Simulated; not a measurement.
# BGeN (singlet): one geometry, many settings at a displaced geometry (v1), part 2 of 2

Gaussian basis; the settings change from run to run. Earlier steps stand in the parts before.

### 6 CCSD/cc-pVDZ

in.yaml reads:

```yaml
crystal:
  periodic: [false, false, false]
  atoms:
    - {symbol: B, position_ang: [-0.015433, -0.175307, 1.454164]}
    - {symbol: N, position_ang: [-0.016266, 0.168734, 0.128520]}
    - {symbol: Ge, position_ang: [0.031698, 0.006573, -1.582684]}
basis:
  gaussian: {orbitals: cc-pVDZ}
magnetization: {spin_polarized: false}
hamiltonian: {xc: {name: r2SCAN}}
correlation: {method: ccsd, electrons: outside_noble_gas}
output: {forces: true}
```

On the command line:

```console
$ dft run in.yaml --threads 1 --pin off --events-out ev --progress --plain --max-ram 2393MiB
```

What it wrote:

```text
Functional definition: r2SCAN
  name "r2SCAN"
  cite "Furness, Kaplan, Ning, Perdew & Sun, J. Phys. Chem. Lett. 11, 8208 (2020) doi:10.1021/acs.jpclett.0c02405"
  cite "Furness, Kaplan, Ning, Perdew & Sun, J. Phys. Chem. Lett. 11, 9248 (2020) doi:10.1021/acs.jpclett.0c03077"
  parent r2scan
  parameter k0 = 0.174
  parameter k1 = 0.065
  parameter a1 = 4.9479
  exchange = r2scan_x(k0 = k0, k1 = k1, a1 = a1)
  correlation = r2scan_c
598 factors; integrals over basis functions are off by at most 9.5e-4 eV
mean field evaluation 1: about -58669.2991 eV, gradient 6.5e1 eV
mean field evaluation 2: about -58669.3051 eV, gradient 6.5e1 eV
mean field evaluation 4: about -58677.7186 eV, gradient 2.0e1 eV
mean field evaluation 8: about -58679.7710 eV, gradient 1.1e0 eV
mean field evaluation 16: about -58679.7758 eV, gradient 2.9e-4 eV
mean field evaluation 32: about -58663.1809 eV, gradient 4.1e1 eV
mean field evaluation 64: about -58662.0262 eV, gradient 6.7e1 eV
mean field -58679.77579917 eV, -2156.4419860388 hartree, gradient 3.9e-6 eV, S^2 0.000000; 4 other end points of the search recorded, 0 dependent functions left out; unrestricted orbitals would lower it
16 core orbitals not correlated: weight in the atoms' cores, before any rotation towards them, 0.996 or more for the frozen orbitals, at most 0.002 for the correlated occupied ones
reference -58623.67947715 eV, -2154.3804842280 hartree; 6, 6 occupied and 33, 33 virtual orbitals, 598 factors
second order -8.77172037 eV of doubles, -0.41568265 eV of singles
cycle   1  -8.42331344 eV  change    7.5e-1 eV  update   1.6e-1
cycle   2  -8.90191185 eV  change   -4.8e-1 eV  update   9.1e-2
cycle   3  -9.09936858 eV  change   -2.0e-1 eV  update   2.3e-2
cycle   4  -9.10479215 eV  change   -5.4e-3 eV  update   1.0e-2
cycle   5  -9.11083771 eV  change   -6.0e-3 eV  update   5.3e-3
cycle   6  -9.11260802 eV  change   -1.8e-3 eV  update   3.0e-3
cycle   7  -9.11179260 eV  change    8.2e-4 eV  update   1.9e-3
cycle   8  -9.11304979 eV  change   -1.3e-3 eV  update   1.0e-3
cycle   9  -9.11329525 eV  change   -2.5e-4 eV  update   3.8e-4
cycle  10  -9.11324310 eV  change    5.2e-5 eV  update   1.7e-4
cycle  11  -9.11330534 eV  change   -6.2e-5 eV  update   7.1e-5
cycle  12  -9.11330572 eV  change   -3.7e-7 eV  update   2.0e-5
cycle  13  -9.11330739 eV  change   -1.7e-6 eV  update   8.2e-6
cycle  14  -9.11331459 eV  change   -7.2e-6 eV  update   2.2e-6
the calculation of the forces begins
Total energy: -58632.79279173 eV, -2154.7153923618 hartree
Atom 0 at    -0.015433    -0.175307     1.454164 Å, force    -0.001277    -0.228333     0.969676 eV/Å
Atom 1 at    -0.016266     0.168734     0.128520 Å, force     0.031617     0.112630    -1.999954 eV/Å
Atom 2 at     0.031698     0.006573    -1.582684 Å, force    -0.030340     0.115704     1.030278 eV/Å
Dipole moment:     0.019739     0.064464    -1.225351 e Å
```

Wall time 18 s (1 thread of Intel Xeon at 2.50GHz, shared host).

From the report: correlation -9.1133 eV; T1 0.027; largest double amplitude 0.08. The orbitals are Kohn-Sham ones, so correlation energy and T1 don't compare with those on Hartree-Fock orbitals.

### 7 CCSD on RHF/cc-pVDZ

Edit in.yaml of step 6 so:

```diff
@@ -9,4 +9,3 @@
 magnetization: {spin_polarized: false}
-hamiltonian: {xc: {name: r2SCAN}}
 correlation: {method: ccsd, electrons: outside_noble_gas}
-output: {forces: true}
+accuracy: high
```

Launched as before.

What it wrote:

```text
Functional definition: HF
  name "HF"
  cite "Fock, Z. Phys. 61, 126 (1930) doi:10.1007/BF01340294"
  parent pbe
  exchange = exact_x
  correlation = 0
1110 factors; integrals over basis functions are off by at most 4.4e-9 eV
mean field evaluation 1: about -58620.0602 eV, gradient 4.1e1 eV
mean field evaluation 2: about -58620.1923 eV, gradient 4.1e1 eV
mean field evaluation 4: about -58624.4053 eV, gradient 3.2e0 eV
mean field evaluation 8: about -58624.4710 eV, gradient 1.9e-1 eV
mean field evaluation 16: about -58624.4714 eV, gradient 4.4e-7 eV
mean field -58624.47136157 eV, -2154.4095854439 hartree, gradient 2.1e-8 eV, S^2 0.000000; 0 other end points of the search recorded, 0 dependent functions left out
16 core orbitals not correlated: weight in the atoms' cores, before any rotation towards them, 0.997 or more for the frozen orbitals, at most 0.002 for the correlated occupied ones
reference -58624.47136157 eV, -2154.4095854439 hartree; 6, 6 occupied and 33, 33 virtual orbitals, 1110 factors
second order -8.06516798 eV of doubles, -0.00000000 eV of singles
cycle   1  -8.06052029 eV  change    4.6e-3 eV  update   1.3e-1
cycle   2  -8.44620595 eV  change   -3.9e-1 eV  update   5.3e-2
cycle   3  -8.61151848 eV  change   -1.7e-1 eV  update   3.0e-2
cycle   4  -8.60532504 eV  change    6.2e-3 eV  update   8.5e-3
cycle   5  -8.60761828 eV  change   -2.3e-3 eV  update   4.4e-3
cycle   6  -8.60892090 eV  change   -1.3e-3 eV  update   1.9e-3
cycle   7  -8.60827012 eV  change    6.5e-4 eV  update   1.3e-3
cycle   8  -8.60832429 eV  change   -5.4e-5 eV  update   7.1e-4
cycle   9  -8.60852486 eV  change   -2.0e-4 eV  update   3.9e-4
cycle  10  -8.60841578 eV  change    1.1e-4 eV  update   1.5e-4
cycle  11  -8.60846837 eV  change   -5.3e-5 eV  update   6.5e-5
cycle  12  -8.60849248 eV  change   -2.4e-5 eV  update   1.9e-5
cycle  13  -8.60849768 eV  change   -5.2e-6 eV  update   1.0e-5
cycle  14  -8.60850397 eV  change   -6.3e-6 eV  update   3.3e-6
cycle  15  -8.60850134 eV  change    2.6e-6 eV  update   1.3e-6
cycle  16  -8.60850021 eV  change    1.1e-6 eV  update   5.4e-7
cycle  17  -8.60850047 eV  change   -2.6e-7 eV  update   1.6e-7
cycle  18  -8.60850047 eV  change   -5.8e-9 eV  update   7.3e-8
cycle  19  -8.60850045 eV  change    2.7e-8 eV  update   4.6e-8
cycle  20  -8.60850067 eV  change   -2.2e-7 eV  update   1.5e-7
cycle  21  -8.60850064 eV  change    2.0e-8 eV  update   5.6e-8
cycle  22  -8.60850067 eV  change   -2.5e-8 eV  update   2.9e-8
cycle  23  -8.60850067 eV  change    2.8e-9 eV  update   1.4e-8
cycle  24  -8.60850067 eV  change   9.1e-10 eV  update   6.6e-9
cycle  25  -8.60850067 eV  change   4.8e-10 eV  update   2.7e-9
cycle  26  -8.60850067 eV  change   1.5e-10 eV  update   1.2e-9
Total energy: -58633.07986224 eV, -2154.7259420083 hartree
```

Wall time 6 s (1 thread of Intel Xeon at 2.50GHz, shared host).

From the report: correlation -8.6085 eV; T1 0.026; largest double amplitude 0.08.

### 8 HF/cc-pVDZ

Edit in.yaml of step 7 so:

```diff
@@ -9,3 +9,3 @@
 magnetization: {spin_polarized: false}
-correlation: {method: ccsd, electrons: outside_noble_gas}
-accuracy: high
+hamiltonian: {xc: hf, pseudopotentials: {relativity: scalar}}
+output: {orbitals: {seedname: orbitals}}
```

Launched as before.

What it wrote:

```text
Functional definition: HF
  name "HF"
  cite "Fock, Z. Phys. 61, 126 (1930) doi:10.1007/BF01340294"
  parent pbe
  exchange = exact_x
  correlation = 0
598 factors; integrals over basis functions are off by at most 9.5e-4 eV
mean field evaluation 1: about -59086.8126 eV, gradient 4.1e1 eV
mean field evaluation 2: about -59086.8803 eV, gradient 4.1e1 eV
mean field evaluation 4: about -59091.1010 eV, gradient 3.2e0 eV
mean field evaluation 8: about -59091.1621 eV, gradient 1.6e-1 eV
mean field -59091.16242731 eV, -2171.5601657751 hartree, gradient 7.6e-5 eV, S^2 0.000000; 0 other end points of the search recorded, 0 dependent functions left out
reference -59091.16242731 eV, -2171.5601657751 hartree; 22, 22 occupied and 33, 33 virtual orbitals, 598 factors
Total energy: -59091.16242731 eV, -2171.5601657751 hartree
Relativity: scalar
```

Wall time 1.8 s (1 thread of Intel Xeon at 2.50GHz, shared host).

### 9 HF/cc-pVDZ

in.yaml reads:

```yaml
crystal:
  periodic: [false, false, false]
  atoms:
    - {symbol: B, position_ang: [-0.015433, -0.175307, 1.454164]}
    - {symbol: N, position_ang: [-0.016266, 0.168734, 0.128520]}
    - {symbol: Ge, position_ang: [0.031698, 0.006573, -1.582684]}
basis:
  gaussian: {orbitals: cc-pVDZ, point_charges: [{charge: 1.00, position_ang: [4.827, 0.734, 0.949]}]}
magnetization: {spin_polarized: true, initial_magnetization: 0}
hamiltonian: {xc: hf}
scf: {lower_state_search: light}
output: {orbitals: {seedname: orbitals}}
```

The command is unchanged.

What it wrote:

```text
Functional definition: HF
  name "HF"
  cite "Fock, Z. Phys. 61, 126 (1930) doi:10.1007/BF01340294"
  parent pbe
  exchange = exact_x
  correlation = 0
598 factors; integrals over basis functions are off by at most 9.5e-4 eV
mean field evaluation 1: about -58620.1485 eV, gradient 2.9e1 eV
mean field evaluation 2: about -58620.2158 eV, gradient 2.9e1 eV
mean field evaluation 4: about -58624.5420 eV, gradient 2.2e0 eV
mean field evaluation 8: about -58624.6022 eV, gradient 1.1e-1 eV
mean field evaluation 16: about -58624.6025 eV, gradient 2.5e-6 eV
mean field evaluation 32: about -58624.5985 eV, gradient 1.0e-1 eV
mean field evaluation 64: about -58624.5844 eV, gradient 2.5e-1 eV
mean field evaluation 96: about -58623.8355 eV, gradient 3.4e0 eV
mean field evaluation 128: about -58623.5561 eV, gradient 3.4e-1 eV
mean field evaluation 160: about -58620.5503 eV, gradient 7.6e0 eV
mean field evaluation 192: about -58624.5269 eV, gradient 1.7e0 eV
mean field -58624.60245285 eV, -2154.4144029595 hartree, gradient 1.4e-6 eV, S^2 0.000000; 3 other end points of the search recorded, 0 dependent functions left out
reference -58624.60245285 eV, -2154.4144029595 hartree; 22, 22 occupied and 33, 33 virtual orbitals, 598 factors
Total energy: -58624.60245285 eV, -2154.4144029595 hartree
```

It took 8 s on 1 thread of Intel Xeon at 2.50GHz, shared host.

From the report: ⟨S²⟩ of the determinant 0.000 (pure singlet: 0.00).

### 10 BCCD(T) on UHF/cc-pVDZ

in.yaml reads:

```yaml
crystal:
  periodic: [false, false, false]
  atoms:
    - {symbol: B, position_ang: [-0.015433, -0.175307, 1.454164]}
    - {symbol: N, position_ang: [-0.016266, 0.168734, 0.128520]}
    - {symbol: Ge, position_ang: [0.031698, 0.006573, -1.582684]}
basis:
  gaussian: {orbitals: cc-pVDZ, fitting: {mean_field: def2-universal-jkfit}}
magnetization: {spin_polarized: true, initial_magnetization: 0}
hamiltonian: {pseudopotentials: {relativity: scalar}}
correlation: {method: bccd_t, electrons: outside_noble_gas}
```

Same command.

What it wrote:

```text
Functional definition: HF
  name "HF"
  cite "Fock, Z. Phys. 61, 126 (1930) doi:10.1007/BF01340294"
  parent pbe
  exchange = exact_x
  correlation = 0
418 factors; integrals over basis functions are off by at most 3.7e-2 eV
mean field evaluation 1: about -59086.8760 eV, gradient 2.9e1 eV
mean field evaluation 2: about -59086.4658 eV, gradient 3.1e1 eV
mean field evaluation 4: about -59091.1575 eV, gradient 3.7e-1 eV
mean field evaluation 8: about -59086.8723 eV, gradient 2.9e1 eV
mean field evaluation 16: about -59090.2669 eV, gradient 9.1e-3 eV
mean field evaluation 32: about -59086.3264 eV, gradient 1.7e1 eV
mean field evaluation 64: about -59091.1587 eV, gradient 4.8e-2 eV
mean field evaluation 96: about -59090.0760 eV, gradient 4.4e0 eV
mean field evaluation 128: about -59089.6906 eV, gradient 8.6e0 eV
mean field evaluation 160: about -59090.2836 eV, gradient 3.2e-1 eV
mean field evaluation 192: about -59090.2885 eV, gradient 2.7e-1 eV
mean field evaluation 224: about -59088.5186 eV, gradient 2.3e-3 eV
mean field evaluation 256: about -59088.5406 eV, gradient 5.0e-1 eV
mean field evaluation 288: about -59090.2669 eV, gradient 9.2e-4 eV
mean field evaluation 320: about -59090.1934 eV, gradient 1.4e0 eV
mean field evaluation 352: about -59088.5066 eV, gradient 2.7e-1 eV
mean field evaluation 384: about -59086.7472 eV, gradient 7.7e-3 eV
mean field evaluation 416: about -59091.1601 eV, gradient 2.1e-2 eV
mean field evaluation 448: about -59086.4597 eV, gradient 1.1e1 eV
mean field evaluation 480: about -59090.3049 eV, gradient 2.8e-1 eV
mean field evaluation 512: about -59090.1166 eV, gradient 2.4e0 eV
mean field evaluation 544: about -59090.3619 eV, gradient 1.3e0 eV
mean field -59091.16038833 eV, -2171.5600908440 hartree, gradient 2.3e-6 eV, S^2 0.000000; 17 other end points of the search recorded, 0 dependent functions left out
determinant -59091.16038833 eV, -2171.5600908440 hartree, with singles and doubles -59099.77881713 eV, -2171.8768122608 hartree
determinant -59090.26686409 eV, -2171.5272544340 hartree, with singles and doubles -59098.29008217 eV, -2171.8221022599 hartree
determinant -59088.54542932 eV, -2171.4639928728 hartree, with singles and doubles -59095.93585859 eV, -2171.7355861392 hartree
determinant -59088.51862352 eV, -2171.4630077779 hartree, with singles and doubles -59095.92760218 eV, -2171.7352827217 hartree
16 core orbitals not correlated: weight in the atoms' cores, before any rotation towards them, 0.997 or more for the frozen orbitals, at most 0.002 for the correlated occupied ones
reference -59091.16038833 eV, -2171.5600908440 hartree; 6, 6 occupied and 33, 33 virtual orbitals, 418 factors
second order -8.08420861 eV of doubles, -0.00000000 eV of singles
cycle   1  -8.56271446 eV  change    5.6e-2 eV  update   2.2e-2
cycle   2  -8.58033086 eV  change   -1.8e-2 eV  update   9.8e-3
cycle   3  -8.58423008 eV  change   -3.9e-3 eV  update   3.0e-3
cycle   4  -8.58110361 eV  change    3.1e-3 eV  update   1.2e-3
cycle   5  -8.58141403 eV  change   -3.1e-4 eV  update   8.4e-4
cycle   6  -8.58157225 eV  change   -1.6e-4 eV  update   5.1e-4
cycle   7  -8.58147381 eV  change    9.8e-5 eV  update   2.4e-4
cycle   8  -8.58142158 eV  change    5.2e-5 eV  update   1.0e-4
cycle   9  -8.58143452 eV  change   -1.3e-5 eV  update   3.4e-5
cycle  10  -8.58143167 eV  change    2.8e-6 eV  update   1.4e-5
perturbative correction -0.50739602 eV, -0.0186464597 hartree
Total energy: -59100.24921602 eV, -2171.8940991008 hartree
Relativity: scalar
```

Run time: 68 s. Hardware: 1 thread of Intel Xeon at 2.50GHz, shared host.

From the report: ⟨S²⟩ of the determinant 0.000 (pure singlet: 0.00); correlation -9.0888 eV; largest double amplitude 0.08.

### 11 The runs in one table

 † marks a result that the program doubts.

```
                                               level         correlated  functions  energy (eV)   time
                             BCCD(T) on RHF/def2-SVP            valence         60  -58628.7211  4.6 s
MRCISD+Q(12,7)/STO-3G (excited root 2 of an average)                all         28  -57953.9181   14 s
                   CCSD(T)/STO-3G (on PBE0 orbitals)  outside noble gas         28  -57957.8121   23 s
                                BCCD on UHF/STO-3G †            valence         28  -57957.8257   28 s
                   CCSD/cc-pVDZ (on r2SCAN orbitals)  outside noble gas         55  -58632.7928   18 s
                                 CCSD on RHF/cc-pVDZ  outside noble gas         55  -58633.0799    6 s
                         HF/cc-pVDZ (relativity set)                            55  -59091.1624  1.8 s
                  HF/cc-pVDZ (beside a point charge)                            55  -58624.6025    8 s
             BCCD(T) on UHF/cc-pVDZ (relativity set)  outside noble gas         55  -59100.2492   68 s
```

### 12 What came out

What follows sums up all 2 parts.

| quantity | value |
| --- | --- |
| runs | 9 |
| quickest | HF/cc-pVDZ (relativity set), 1.8 s |
| slowest | BCCD(T) on UHF/cc-pVDZ (relativity set), 68 s |

Total energies in different bases, with other cores or another treatment of relativity can't be set against each other. BCCD(T) on UHF/cc-pVDZ (relativity set) took 38 times as long as HF/cc-pVDZ (relativity set); the jobs differ in more than the method.
